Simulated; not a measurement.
**Ionisation of B: one atom, several choices of functional**

How much does the choice of functional matter for taking an electron from B? Both B ([He] 2s2 2p1) and B⁺ ([He] 2s2) are run for each choice.

Method: non-relativistic Kohn-Sham, spin-unpolarised, spherical densities, point nucleus. Code: a radial shooting solver on a logarithmic mesh, Libxc functionals.

6 further runs of the same task are left out: 3 that didn't finish, 3 set aside as unsound or not needed.

### 1 The atom as given

```
element       : boron (Z = 5)
charge        : 0
electrons     : 5
configuration : [He] 2s2 2p1
ion           : B⁺, [He] 2s2
choices       : exchange-only B88; exchange-only LDA; LDA (Slater exchange, Perdew-Zunger correlation); AM05; PBEsol; exchange-only PBE; LDA (Slater exchange, VWN5 correlation); PW91; XLYP
```

The outer shells:

B
```
[He] core
2s [↑↓]
2p [↑ ][  ][  ]
```

B⁺
```
[He] core
2s [↑↓]
```

### 2 exchange-only B88: B

Settings of this run:

```text
Z 5
configuration [He] 2s2 2p1
relativity non-relativistic
functional b88,
spin unpolarised
nucleus point
```

### 3 exchange-only B88: B⁺

Settings of this run:

```text
Z 5
configuration [He] 2s2
relativity non-relativistic
functional b88,
spin unpolarised
nucleus point
```

### 4 exchange-only LDA: B

Settings of this run:

```text
Z 5
configuration [He] 2s2 2p1
relativity non-relativistic
functional lda,
spin unpolarised
nucleus point
```

### 5 exchange-only LDA: B⁺

Settings of this run:

```text
Z 5
configuration [He] 2s2
relativity non-relativistic
functional lda,
spin unpolarised
nucleus point
```

### 6 LDA (Slater exchange, Perdew-Zunger correlation): B

Settings of this run:

```text
Z 5
configuration [He] 2s2 2p1
relativity non-relativistic
functional lda,pz
spin unpolarised
nucleus point
```

### 7 LDA (Slater exchange, Perdew-Zunger correlation): B⁺

Settings of this run:

```text
Z 5
configuration [He] 2s2
relativity non-relativistic
functional lda,pz
spin unpolarised
nucleus point
```

### 8 AM05: B

Settings of this run:

```text
Z 5
configuration [He] 2s2 2p1
relativity non-relativistic
functional am05,am05
spin unpolarised
nucleus point
```

### 9 AM05: B⁺

Settings of this run:

```text
Z 5
configuration [He] 2s2
relativity non-relativistic
functional am05,am05
spin unpolarised
nucleus point
```

### 10 PBEsol: B

Settings of this run:

```text
Z 5
configuration [He] 2s2 2p1
relativity non-relativistic
functional pbe_sol,pbe_sol
spin unpolarised
nucleus point
```

### 11 PBEsol: B⁺

Settings of this run:

```text
Z 5
configuration [He] 2s2
relativity non-relativistic
functional pbe_sol,pbe_sol
spin unpolarised
nucleus point
```

### 12 exchange-only PBE: B

Settings of this run:

```text
Z 5
configuration [He] 2s2 2p1
relativity non-relativistic
functional pbe,
spin unpolarised
nucleus point
```

### 13 exchange-only PBE: B⁺

Settings of this run:

```text
Z 5
configuration [He] 2s2
relativity non-relativistic
functional pbe,
spin unpolarised
nucleus point
```

### 14 LDA (Slater exchange, VWN5 correlation): B

Settings of this run:

```text
Z 5
configuration [He] 2s2 2p1
relativity non-relativistic
functional lda,vwn5
spin unpolarised
nucleus point
```

### 15 LDA (Slater exchange, VWN5 correlation): B⁺

Settings of this run:

```text
Z 5
configuration [He] 2s2
relativity non-relativistic
functional lda,vwn5
spin unpolarised
nucleus point
```

### 16 PW91: B

Settings of this run:

```text
Z 5
configuration [He] 2s2 2p1
relativity non-relativistic
functional pw91,pw91
spin unpolarised
nucleus point
```

### 17 PW91: B⁺

Settings of this run:

```text
Z 5
configuration [He] 2s2
relativity non-relativistic
functional pw91,pw91
spin unpolarised
nucleus point
```

### 18 XLYP: B

Settings of this run:

```text
Z 5
configuration [He] 2s2 2p1
relativity non-relativistic
functional xlyp
spin unpolarised
nucleus point
```

### 19 XLYP: B⁺

Settings of this run:

```text
Z 5
configuration [He] 2s2
relativity non-relativistic
functional xlyp
spin unpolarised
nucleus point
```

Q: Predict the outcome of this session. Wanted: for each run, functional; E(B); Δ-SCF; −ε(HOMO); <r> HOMO; error.

The runs gave:

```csv
functional,E(B) (hartree),Δ-SCF (eV),−ε(HOMO) (eV),<r> HOMO (bohr),error (eV)
exchange-only B88,-24.50464,7.485,2.940,2.370,-0.81
exchange-only LDA,-24.05041,7.196,2.722,2.389,-1.10
"LDA (Slater exchange, Perdew-Zunger correlation)",-24.34319,8.329,3.722,2.289,+0.03
AM05,-24.40022,8.123,3.540,2.304,-0.17
PBEsol,-24.46221,8.142,3.557,2.302,-0.16
exchange-only PBE,-24.47859,7.530,2.991,2.393,-0.77
"LDA (Slater exchange, VWN5 correlation)",-24.34420,8.325,3.717,2.289,+0.03
PW91,-24.61995,8.270,3.654,2.305,-0.03
XLYP,-24.66388,8.219,3.580,2.316,-0.08
```

In words: The NIST Atomic Spectra Database lists 8.298 eV (measured). The smallest miss is that of LDA (Slater exchange, VWN5 correlation) (+0.03 eV), the largest that of exchange-only LDA (-1.10 eV). The ionisation energies span 1.13 eV, the total energies of B 16.7 eV: most of the change in the total cancels in the difference. Spin polarisation and multiplet splitting are left out, so open shells lie too high by an amount that depends on their filling.

**Sources of the measured values.**

From NIST Atomic Spectra Database: ionisation energy of B 8.29802 eV.

Time and hardware: 18 timed runs behind this needed 0.03 to 0.06 s of wall time each (median 0.04 s), on one thread (processor not recorded).
